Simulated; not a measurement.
# InH₃+ (doublet): PBE, revPBE, r2SCAN, PBE0, B3LYP, wB97M-V, B2PLYP, RPA-PBE over vertical gaps between states and displaced geometries, def2-SVP, part 2 of 3

Earlier steps stand in the parts before.

## (14) PBE0, displaced geometry v1

in.yaml reads:

```yaml
crystal:
  periodic: [false, false, false]
  atoms:
    - {symbol: In, position_ang: [0.000080, -0.018853, 0.001313]}
    - {symbol: H, position_ang: [-0.000753, 2.316843, -0.078828]}
    - {symbol: H, position_ang: [0.047211, -0.101186, -1.716235]}
    - {symbol: H, position_ang: [-0.055566, -0.068046, 1.645471]}
basis:
  gaussian: {orbitals: def2-SVP}
total_charge: 1
magnetization: {spin_polarized: true, initial_magnetization: 1}
hamiltonian: {xc: {name: PBE0}}
output: {orbitals: {seedname: orbitals}}
```

The run is started by

```
> dft run in.yaml --threads 1 --pin off --events-out ev --progress --plain --max-ram 2393MiB
```

The log of the run (excerpt; [...] marks lines left out):

```text
Functional definition: PBE0
  name "PBE0"
  cite "Adamo & Barone, J. Chem. Phys. 110, 6158 (1999) doi:10.1063/1.478522"
  cite "Perdew, Burke & Ernzerhof, Phys. Rev. Lett. 77, 3865 (1996) doi:10.1103/PhysRevLett.77.3865"
  parent pbe
[...]
492 factors; integrals over basis functions are off by at most 6.8e-4 eV
[...]
mean field -5211.62488796 eV, -191.5236820664 hartree, gradient 3.0e-5 eV, S^2 0.751537; 0 other end points of the search recorded, 0 dependent functions left out
reference -5211.62491860 eV, -191.5236831922 hartree; 12, 11 occupied and 29, 30 virtual orbitals, 492 factors
Total energy: -5211.62491860 eV, -191.5236831922 hartree
```

Wall time 0.75 s (1 thread of Intel Xeon 6975P-C, shared host).

From the report: ⟨S²⟩ of the determinant 0.752 (pure doublet: 0.75).

From charge 1, doublet: +0.4 kcal/mol.

## (15) PBE0, displaced geometry v2

in.yaml reads:

```yaml
crystal:
  periodic: [false, false, false]
  atoms:
    - {symbol: In, position_ang: [0.002209, -0.017977, 0.000240]}
    - {symbol: H, position_ang: [-0.162665, 2.342235, -0.057155]}
    - {symbol: H, position_ang: [-0.086045, -0.167527, -1.660129]}
    - {symbol: H, position_ang: [-0.002936, -0.126843, 1.689989]}
basis:
  gaussian: {orbitals: def2-SVP}
total_charge: 1
magnetization: {spin_polarized: true, initial_magnetization: 1}
hamiltonian: {xc: {name: PBE0}}
output: {orbitals: {seedname: orbitals}}
```

Same command.

The log of the run (excerpt; [...] marks lines left out):

```text
Functional definition: PBE0
  name "PBE0"
  cite "Adamo & Barone, J. Chem. Phys. 110, 6158 (1999) doi:10.1063/1.478522"
  cite "Perdew, Burke & Ernzerhof, Phys. Rev. Lett. 77, 3865 (1996) doi:10.1103/PhysRevLett.77.3865"
  parent pbe
[...]
492 factors; integrals over basis functions are off by at most 6.7e-4 eV
[...]
mean field -5211.63463182 eV, -191.5240401465 hartree, gradient 5.9e-5 eV, S^2 0.751375; 0 other end points of the search recorded, 0 dependent functions left out
reference -5211.63466244 eV, -191.5240412718 hartree; 12, 11 occupied and 29, 30 virtual orbitals, 492 factors
Total energy: -5211.63466244 eV, -191.5240412718 hartree
```

Wall time 0.72 s (1 thread of Intel Xeon 6975P-C, shared host).

From the report: ⟨S²⟩ of the determinant 0.751 (pure doublet: 0.75).

From charge 1, doublet: +0.2 kcal/mol.

## (16) B3LYP, charge 1, doublet

in.yaml reads:

```yaml
crystal:
  periodic: [false, false, false]
  atoms:
    - {symbol: In, position_ang: [0.000000, -0.018790, 0.000553]}
    - {symbol: H, position_ang: [0.000000, 2.333049, -0.068435]}
    - {symbol: H, position_ang: [0.000000, -0.144290, -1.663229]}
    - {symbol: H, position_ang: [0.000000, -0.048336, 1.668675]}
basis:
  gaussian: {orbitals: def2-SVP}
total_charge: 1
magnetization: {spin_polarized: true, initial_magnetization: 1}
hamiltonian: {xc: {name: B3LYP}}
```

The command is unchanged.

The log of the run (excerpt; [...] marks lines left out):

```text
Functional definition: B3LYP
  name "B3LYP"
  cite "Stephens, Devlin, Chabalowski & Frisch, J. Phys. Chem. 98, 11623 (1994) doi:10.1021/j100096a001"
  cite "Becke, Phys. Rev. A 38, 3098 (1988) doi:10.1103/PhysRevA.38.3098"
  cite "Lee, Yang & Parr, Phys. Rev. B 37, 785 (1988) doi:10.1103/PhysRevB.37.785"
  cite "Vosko, Wilk & Nusair, Can. J. Phys. 58, 1200 (1980) doi:10.1139/p80-159"
[...]
492 factors; integrals over basis functions are off by at most 6.8e-4 eV
[...]
mean field -5213.66635658 eV, -191.5987046545 hartree, gradient 6.4e-5 eV, S^2 0.751462; 0 other end points of the search recorded, 0 dependent functions left out
reference -5213.66658055 eV, -191.5987128850 hartree; 12, 11 occupied and 29, 30 virtual orbitals, 492 factors
Total energy: -5213.66658055 eV, -191.5987128850 hartree
```

Run time: 0.72 s. Hardware: 1 thread of Intel Xeon 6975P-C, shared host.

From the report: ⟨S²⟩ of the determinant 0.751 (pure doublet: 0.75).

## (17) B3LYP, charge 1, quartet

in.yaml, as its differences from that of step 16:

```diff
@@ -10,3 +10,3 @@
 total_charge: 1
-magnetization: {spin_polarized: true, initial_magnetization: 1}
+magnetization: {spin_polarized: true, initial_magnetization: 3}
 hamiltonian: {xc: {name: B3LYP}}
```

The command is unchanged.

The log of the run (excerpt; [...] marks lines left out):

```text
Functional definition: B3LYP
  name "B3LYP"
  cite "Stephens, Devlin, Chabalowski & Frisch, J. Phys. Chem. 98, 11623 (1994) doi:10.1021/j100096a001"
  cite "Becke, Phys. Rev. A 38, 3098 (1988) doi:10.1103/PhysRevA.38.3098"
  cite "Lee, Yang & Parr, Phys. Rev. B 37, 785 (1988) doi:10.1103/PhysRevB.37.785"
  cite "Vosko, Wilk & Nusair, Can. J. Phys. 58, 1200 (1980) doi:10.1139/p80-159"
[...]
492 factors; integrals over basis functions are off by at most 6.8e-4 eV
[...]
mean field -5207.88451872 eV, -191.3862260320 hartree, gradient 5.1e-6 eV, S^2 3.761576; 3 other end points of the search recorded, 0 dependent functions left out
reference -5207.88473179 eV, -191.3862338621 hartree; 13, 10 occupied and 28, 31 virtual orbitals, 492 factors
Total energy: -5207.88473179 eV, -191.3862338621 hartree
```

It took 1.7 s on 1 thread of Intel Xeon 6975P-C, shared host.

From the report: ⟨S²⟩ of the determinant 3.762 (pure quartet: 3.75).

From charge 1, doublet: +133.3 kcal/mol.

## (18) B3LYP, displaced geometry v1

in.yaml reads:

```yaml
crystal:
  periodic: [false, false, false]
  atoms:
    - {symbol: In, position_ang: [0.000080, -0.018853, 0.001313]}
    - {symbol: H, position_ang: [-0.000753, 2.316843, -0.078828]}
    - {symbol: H, position_ang: [0.047211, -0.101186, -1.716235]}
    - {symbol: H, position_ang: [-0.055566, -0.068046, 1.645471]}
basis:
  gaussian: {orbitals: def2-SVP}
total_charge: 1
magnetization: {spin_polarized: true, initial_magnetization: 1}
hamiltonian: {xc: {name: B3LYP}}
```

The command is unchanged.

The log of the run (excerpt; [...] marks lines left out):

```text
Functional definition: B3LYP
  name "B3LYP"
  cite "Stephens, Devlin, Chabalowski & Frisch, J. Phys. Chem. 98, 11623 (1994) doi:10.1021/j100096a001"
  cite "Becke, Phys. Rev. A 38, 3098 (1988) doi:10.1103/PhysRevA.38.3098"
  cite "Lee, Yang & Parr, Phys. Rev. B 37, 785 (1988) doi:10.1103/PhysRevB.37.785"
  cite "Vosko, Wilk & Nusair, Can. J. Phys. 58, 1200 (1980) doi:10.1139/p80-159"
[...]
492 factors; integrals over basis functions are off by at most 6.8e-4 eV
[...]
mean field -5213.64993732 eV, -191.5981012577 hartree, gradient 3.4e-5 eV, S^2 0.751592; 0 other end points of the search recorded, 0 dependent functions left out
reference -5213.65016167 eV, -191.5981095024 hartree; 12, 11 occupied and 29, 30 virtual orbitals, 492 factors
Total energy: -5213.65016167 eV, -191.5981095024 hartree
```

Run time: 0.75 s. Hardware: 1 thread of Intel Xeon 6975P-C, shared host.

From the report: ⟨S²⟩ of the determinant 0.752 (pure doublet: 0.75).

From charge 1, doublet: +0.4 kcal/mol.

## (19) B3LYP, displaced geometry v2

in.yaml reads:

```yaml
crystal:
  periodic: [false, false, false]
  atoms:
    - {symbol: In, position_ang: [0.002209, -0.017977, 0.000240]}
    - {symbol: H, position_ang: [-0.162665, 2.342235, -0.057155]}
    - {symbol: H, position_ang: [-0.086045, -0.167527, -1.660129]}
    - {symbol: H, position_ang: [-0.002936, -0.126843, 1.689989]}
basis:
  gaussian: {orbitals: def2-SVP}
total_charge: 1
magnetization: {spin_polarized: true, initial_magnetization: 1}
hamiltonian: {xc: {name: B3LYP}}
```

Same command.

The log of the run (excerpt; [...] marks lines left out):

```text
Functional definition: B3LYP
  name "B3LYP"
  cite "Stephens, Devlin, Chabalowski & Frisch, J. Phys. Chem. 98, 11623 (1994) doi:10.1021/j100096a001"
  cite "Becke, Phys. Rev. A 38, 3098 (1988) doi:10.1103/PhysRevA.38.3098"
  cite "Lee, Yang & Parr, Phys. Rev. B 37, 785 (1988) doi:10.1103/PhysRevB.37.785"
  cite "Vosko, Wilk & Nusair, Can. J. Phys. 58, 1200 (1980) doi:10.1139/p80-159"
[...]
492 factors; integrals over basis functions are off by at most 6.7e-4 eV
[...]
mean field -5213.65966024 eV, -191.5984585685 hartree, gradient 6.1e-5 eV, S^2 0.751462; 0 other end points of the search recorded, 0 dependent functions left out
reference -5213.65988457 eV, -191.5984668125 hartree; 12, 11 occupied and 29, 30 virtual orbitals, 492 factors
Total energy: -5213.65988457 eV, -191.5984668125 hartree
```

Run time: 0.78 s. Hardware: 1 thread of Intel Xeon 6975P-C, shared host.

From the report: ⟨S²⟩ of the determinant 0.751 (pure doublet: 0.75).

From charge 1, doublet: +0.2 kcal/mol.

## (20) wB97M-V, charge 1, doublet

in.yaml reads:

```yaml
crystal:
  periodic: [false, false, false]
  atoms:
    - {symbol: In, position_ang: [0.000000, -0.018790, 0.000553]}
    - {symbol: H, position_ang: [0.000000, 2.333049, -0.068435]}
    - {symbol: H, position_ang: [0.000000, -0.144290, -1.663229]}
    - {symbol: H, position_ang: [0.000000, -0.048336, 1.668675]}
basis:
  gaussian: {orbitals: def2-SVP}
total_charge: 1
magnetization: {spin_polarized: true, initial_magnetization: 1}
hamiltonian: {xc: {name: wB97M-V}}
output: {forces: true, orbitals: {seedname: orbitals}}
```

Same command.

The log of the run:

```text
Functional definition: wB97M-V
  name "wB97M-V"
  cite "Mardirossian & Head-Gordon, J. Chem. Phys. 144, 214110 (2016) doi:10.1063/1.4952647"
  cite "Becke, J. Chem. Phys. 107, 8554 (1997) doi:10.1063/1.475007"
  cite "Vydrov & Van Voorhis, J. Chem. Phys. 133, 244103 (2010) doi:10.1063/1.3521275"
  # Of w^i u^j: cxij and so on, Table III.
  parameter omega = 0.3/bohr
  parameter cx = 0.15
  parameter cx01 = 1.007
  parameter cx10 = 0.259
  parameter css00 = 0.443
  parameter css04 = -1.437
  parameter css10 = -4.535
  parameter css20 = -3.390
  parameter css43 = 4.278
  parameter cos00 = 1.000
  parameter cos10 = 1.358
  parameter cos20 = 2.924
  parameter cos21 = -8.812
  parameter cos60 = -1.390
  parameter cos61 = 9.142
  parameter b = 6.0
  parameter c = 0.01
  gx(w, u) = 1 - cx + cx01*u + cx10*w
  gss(w, u) = css00 + css04*u^4 + css10*w + css20*w^2 + css43*w^4*u^3
  gos(w, u) = cos00 + cos10*w + (cos20 + cos21*u)*w^2 + (cos60 + cos61*u)*w^6
  exchange = spin_sum(e_x_unif_sr(omega)*gx(b97_w, b97_u_x)) + cx*exact_x_sr(omega) + exact_x_lr(omega)
  correlation = spin_sum(e_c_pw_mod_same_spin*gss(b97_w, b97_u_same))
      + integral(e_c_pw_mod_opposite_spin*gos(b97_w_opposite, b97_u_opposite)) + vv10(b, c)
492 factors; integrals over basis functions are off by at most 6.8e-4 eV
146 factors; integrals over basis functions are off by at most 1.3e-5 eV
mean field evaluation 1: about -5209.3163 eV, gradient 5.8e0 eV
mean field evaluation 2: about -5209.7047 eV, gradient 1.4e0 eV
mean field evaluation 4: about -5209.7475 eV, gradient 6.1e-1 eV
mean field evaluation 8: about -5209.7546 eV, gradient 1.3e-2 eV
mean field evaluation 16: about -5209.7546 eV, gradient 3.1e-5 eV
mean field -5209.75461803 eV, -191.4549509142 hartree, gradient 3.1e-5 eV, S^2 0.751394; 0 other end points of the search recorded, 0 dependent functions left out
the calculation of the forces begins
reference -5209.75466668 eV, -191.4549527018 hartree; 12, 11 occupied and 29, 30 virtual orbitals, 492 factors
Total energy: -5209.75466668 eV, -191.4549527018 hartree
Atom 0 at     0.000000    -0.018790     0.000553 Å, force    -0.000000    -0.035678    -0.000741 eV/Å
Atom 1 at     0.000000     2.333049    -0.068435 Å, force     0.000000     0.057443    -0.001567 eV/Å
Atom 2 at     0.000000    -0.144290    -1.663229 Å, force    -0.000000    -0.011267    -0.010675 eV/Å
Atom 3 at     0.000000    -0.048336     1.668675 Å, force     0.000000    -0.010498     0.012983 eV/Å
Dipole moment:    -0.000000     0.189767    -0.005562 e Å
```

It took 3.1 s on 1 thread of Intel Xeon 6975P-C, shared host.

From the report: ⟨S²⟩ of the determinant 0.751 (pure doublet: 0.75).

## (21) wB97M-V, charge 1, quartet

in.yaml, as its differences from that of step 20:

```diff
@@ -10,3 +10,3 @@
 total_charge: 1
-magnetization: {spin_polarized: true, initial_magnetization: 1}
+magnetization: {spin_polarized: true, initial_magnetization: 3}
 hamiltonian: {xc: {name: wB97M-V}}
```

Launched as before.

The log of the run:

```text
Functional definition: wB97M-V
  name "wB97M-V"
  cite "Mardirossian & Head-Gordon, J. Chem. Phys. 144, 214110 (2016) doi:10.1063/1.4952647"
  cite "Becke, J. Chem. Phys. 107, 8554 (1997) doi:10.1063/1.475007"
  cite "Vydrov & Van Voorhis, J. Chem. Phys. 133, 244103 (2010) doi:10.1063/1.3521275"
  # Of w^i u^j: cxij and so on, Table III.
  parameter omega = 0.3/bohr
  parameter cx = 0.15
  parameter cx01 = 1.007
  parameter cx10 = 0.259
  parameter css00 = 0.443
  parameter css04 = -1.437
  parameter css10 = -4.535
  parameter css20 = -3.390
  parameter css43 = 4.278
  parameter cos00 = 1.000
  parameter cos10 = 1.358
  parameter cos20 = 2.924
  parameter cos21 = -8.812
  parameter cos60 = -1.390
  parameter cos61 = 9.142
  parameter b = 6.0
  parameter c = 0.01
  gx(w, u) = 1 - cx + cx01*u + cx10*w
  gss(w, u) = css00 + css04*u^4 + css10*w + css20*w^2 + css43*w^4*u^3
  gos(w, u) = cos00 + cos10*w + (cos20 + cos21*u)*w^2 + (cos60 + cos61*u)*w^6
  exchange = spin_sum(e_x_unif_sr(omega)*gx(b97_w, b97_u_x)) + cx*exact_x_sr(omega) + exact_x_lr(omega)
  correlation = spin_sum(e_c_pw_mod_same_spin*gss(b97_w, b97_u_same))
      + integral(e_c_pw_mod_opposite_spin*gos(b97_w_opposite, b97_u_opposite)) + vv10(b, c)
492 factors; integrals over basis functions are off by at most 6.8e-4 eV
146 factors; integrals over basis functions are off by at most 1.3e-5 eV
mean field evaluation 1: about -5203.1908 eV, gradient 4.6e0 eV
mean field evaluation 2: about -5203.4794 eV, gradient 1.3e0 eV
mean field evaluation 4: about -5203.5342 eV, gradient 5.2e-1 eV
mean field evaluation 8: about -5203.5599 eV, gradient 1.1e-1 eV
mean field evaluation 16: about -5203.5617 eV, gradient 1.8e-4 eV
mean field evaluation 32: about -5203.6783 eV, gradient 1.1e-1 eV
mean field -5203.67855390 eV, -191.2316596759 hartree, gradient 6.5e-6 eV, S^2 3.768249; 3 other end points of the search recorded, 0 dependent functions left out
the calculation of the forces begins
reference -5203.67859810 eV, -191.2316613000 hartree; 13, 10 occupied and 28, 31 virtual orbitals, 492 factors
Total energy: -5203.67859810 eV, -191.2316613000 hartree
Atom 0 at     0.000000    -0.018790     0.000553 Å, force     0.000000     0.729311    -0.022077 eV/Å
Atom 1 at     0.000000     2.333049    -0.068435 Å, force     0.000000    -0.232621     0.007133 eV/Å
Atom 2 at     0.000000    -0.144290    -1.663229 Å, force    -0.000000    -0.293433    -1.551430 eV/Å
Atom 3 at     0.000000    -0.048336     1.668675 Å, force     0.000000    -0.203257     1.566375 eV/Å
Dipole moment:    -0.000000     0.165368    -0.004998 e Å
```

It took 11 s on 1 thread of Intel Xeon 6975P-C, shared host.

From the report: ⟨S²⟩ of the determinant 3.768 (pure quartet: 3.75).

From charge 1, doublet: +140.1 kcal/mol.

## (22) wB97M-V, displaced geometry v1

in.yaml reads:

```yaml
crystal:
  periodic: [false, false, false]
  atoms:
    - {symbol: In, position_ang: [0.000080, -0.018853, 0.001313]}
    - {symbol: H, position_ang: [-0.000753, 2.316843, -0.078828]}
    - {symbol: H, position_ang: [0.047211, -0.101186, -1.716235]}
    - {symbol: H, position_ang: [-0.055566, -0.068046, 1.645471]}
basis:
  gaussian: {orbitals: def2-SVP}
total_charge: 1
magnetization: {spin_polarized: true, initial_magnetization: 1}
hamiltonian: {xc: {name: wB97M-V}}
output: {orbitals: {seedname: orbitals}}
```

Launched as before.

The log of the run (excerpt; [...] marks lines left out):

```text
Functional definition: wB97M-V
  name "wB97M-V"
  cite "Mardirossian & Head-Gordon, J. Chem. Phys. 144, 214110 (2016) doi:10.1063/1.4952647"
  cite "Becke, J. Chem. Phys. 107, 8554 (1997) doi:10.1063/1.475007"
  cite "Vydrov & Van Voorhis, J. Chem. Phys. 133, 244103 (2010) doi:10.1063/1.3521275"
  # Of w^i u^j: cxij and so on, Table III.
[...]
  gx(w, u) = 1 - cx + cx01*u + cx10*w
[...]
492 factors; integrals over basis functions are off by at most 6.8e-4 eV
146 factors; integrals over basis functions are off by at most 1.2e-5 eV
[...]
mean field -5209.73087775 eV, -191.4540784750 hartree, gradient 4.5e-5 eV, S^2 0.751501; 0 other end points of the search recorded, 0 dependent functions left out
reference -5209.73092630 eV, -191.4540802590 hartree; 12, 11 occupied and 29, 30 virtual orbitals, 492 factors
Total energy: -5209.73092630 eV, -191.4540802590 hartree
```

Run time: 2.7 s. Hardware: 1 thread of Intel Xeon 6975P-C, shared host.

From the report: ⟨S²⟩ of the determinant 0.752 (pure doublet: 0.75).

From charge 1, doublet: +0.5 kcal/mol.

## (23) wB97M-V, displaced geometry v2

in.yaml reads:

```yaml
crystal:
  periodic: [false, false, false]
  atoms:
    - {symbol: In, position_ang: [0.002209, -0.017977, 0.000240]}
    - {symbol: H, position_ang: [-0.162665, 2.342235, -0.057155]}
    - {symbol: H, position_ang: [-0.086045, -0.167527, -1.660129]}
    - {symbol: H, position_ang: [-0.002936, -0.126843, 1.689989]}
basis:
  gaussian: {orbitals: def2-SVP}
total_charge: 1
magnetization: {spin_polarized: true, initial_magnetization: 1}
hamiltonian: {xc: {name: wB97M-V}}
output: {orbitals: {seedname: orbitals}}
```

Same command.

The log of the run (excerpt; [...] marks lines left out):

```text
Functional definition: wB97M-V
  name "wB97M-V"
  cite "Mardirossian & Head-Gordon, J. Chem. Phys. 144, 214110 (2016) doi:10.1063/1.4952647"
  cite "Becke, J. Chem. Phys. 107, 8554 (1997) doi:10.1063/1.475007"
  cite "Vydrov & Van Voorhis, J. Chem. Phys. 133, 244103 (2010) doi:10.1063/1.3521275"
  # Of w^i u^j: cxij and so on, Table III.
[...]
  gx(w, u) = 1 - cx + cx01*u + cx10*w
[...]
492 factors; integrals over basis functions are off by at most 6.7e-4 eV
146 factors; integrals over basis functions are off by at most 1.2e-5 eV
[...]
mean field -5209.74462613 eV, -191.4545837184 hartree, gradient 5.1e-5 eV, S^2 0.751408; 0 other end points of the search recorded, 0 dependent functions left out
reference -5209.74467478 eV, -191.4545855065 hartree; 12, 11 occupied and 29, 30 virtual orbitals, 492 factors
Total energy: -5209.74467478 eV, -191.4545855065 hartree
```

Wall time 2.6 s (1 thread of Intel Xeon 6975P-C, shared host).

From the report: ⟨S²⟩ of the determinant 0.751 (pure doublet: 0.75).

From charge 1, doublet: +0.2 kcal/mol.

## (24) B2PLYP, charge 1, doublet

in.yaml reads:

```yaml
crystal:
  periodic: [false, false, false]
  atoms:
    - {symbol: In, position_ang: [0.000000, -0.018790, 0.000553]}
    - {symbol: H, position_ang: [0.000000, 2.333049, -0.068435]}
    - {symbol: H, position_ang: [0.000000, -0.144290, -1.663229]}
    - {symbol: H, position_ang: [0.000000, -0.048336, 1.668675]}
basis:
  gaussian: {orbitals: def2-SVP}
total_charge: 1
magnetization: {spin_polarized: true, initial_magnetization: 1}
hamiltonian: {xc: {name: B2PLYP}}
correlation: {electrons: outside_noble_gas}
```

The command is unchanged.

The log of the run (excerpt; [...] marks lines left out):

```text
Functional definition: B2PLYP
  name "B2PLYP"
  cite "Grimme, J. Chem. Phys. 124, 034108 (2006) doi:10.1063/1.2148954"
  cite "Becke, Phys. Rev. A 38, 3098 (1988) doi:10.1103/PhysRevA.38.3098"
  cite "Lee, Yang & Parr, Phys. Rev. B 37, 785 (1988) doi:10.1103/PhysRevB.37.785"
[...]
492 factors; integrals over basis functions are off by at most 6.8e-4 eV
[...]
mean field -5203.32990949 eV, -191.2188472302 hartree, gradient 4.4e-6 eV, S^2 0.751913; 0 other end points of the search recorded, 0 dependent functions left out
9 core orbitals not correlated: weight in the atoms' cores, before any rotation towards them, 0.991 or more for the frozen orbitals, at most 0.006 for the correlated occupied ones
reference -5203.33004979 eV, -191.2188523858 hartree; 3, 2 occupied and 29, 30 virtual orbitals, 492 factors
second order -1.65958022 eV of doubles, -0.00000000 eV of singles
Total energy: -5203.77813645 eV, -191.2353192669 hartree
```

Wall time 0.78 s (1 thread of Intel Xeon 6975P-C, shared host).

From the report: ⟨S²⟩ of the determinant 0.752 (pure doublet: 0.75).

## (25) B2PLYP, charge 1, quartet

in.yaml, as its differences from that of step 24:

```diff
@@ -10,3 +10,3 @@
 total_charge: 1
-magnetization: {spin_polarized: true, initial_magnetization: 1}
+magnetization: {spin_polarized: true, initial_magnetization: 3}
 hamiltonian: {xc: {name: B2PLYP}}
```

Same command.

The log of the run (excerpt; [...] marks lines left out):

```text
Functional definition: B2PLYP
  name "B2PLYP"
  cite "Grimme, J. Chem. Phys. 124, 034108 (2006) doi:10.1063/1.2148954"
  cite "Becke, Phys. Rev. A 38, 3098 (1988) doi:10.1103/PhysRevA.38.3098"
  cite "Lee, Yang & Parr, Phys. Rev. B 37, 785 (1988) doi:10.1103/PhysRevB.37.785"
[...]
492 factors; integrals over basis functions are off by at most 6.8e-4 eV
[...]
mean field -5197.55373458 eV, -191.0065767173 hartree, gradient 6.5e-6 eV, S^2 3.779712; 4 other end points of the search recorded, 0 dependent functions left out
9 core orbitals not correlated: weight in the atoms' cores, before any rotation towards them, 0.973 or more for the frozen orbitals, at most 0.021 for the correlated occupied ones
reference -5197.55387013 eV, -191.0065816986 hartree; 4, 1 occupied and 28, 31 virtual orbitals, 492 factors
second order -1.15703713 eV of doubles, -0.00000000 eV of singles
Total energy: -5197.86627015 eV, -191.0180621877 hartree
```

Run time: 2.2 s. Hardware: 1 thread of Intel Xeon 6975P-C, shared host.

From the report: ⟨S²⟩ of the determinant 3.780 (pure quartet: 3.75).

From charge 1, doublet: +136.3 kcal/mol.

[end of part 2 of 3]
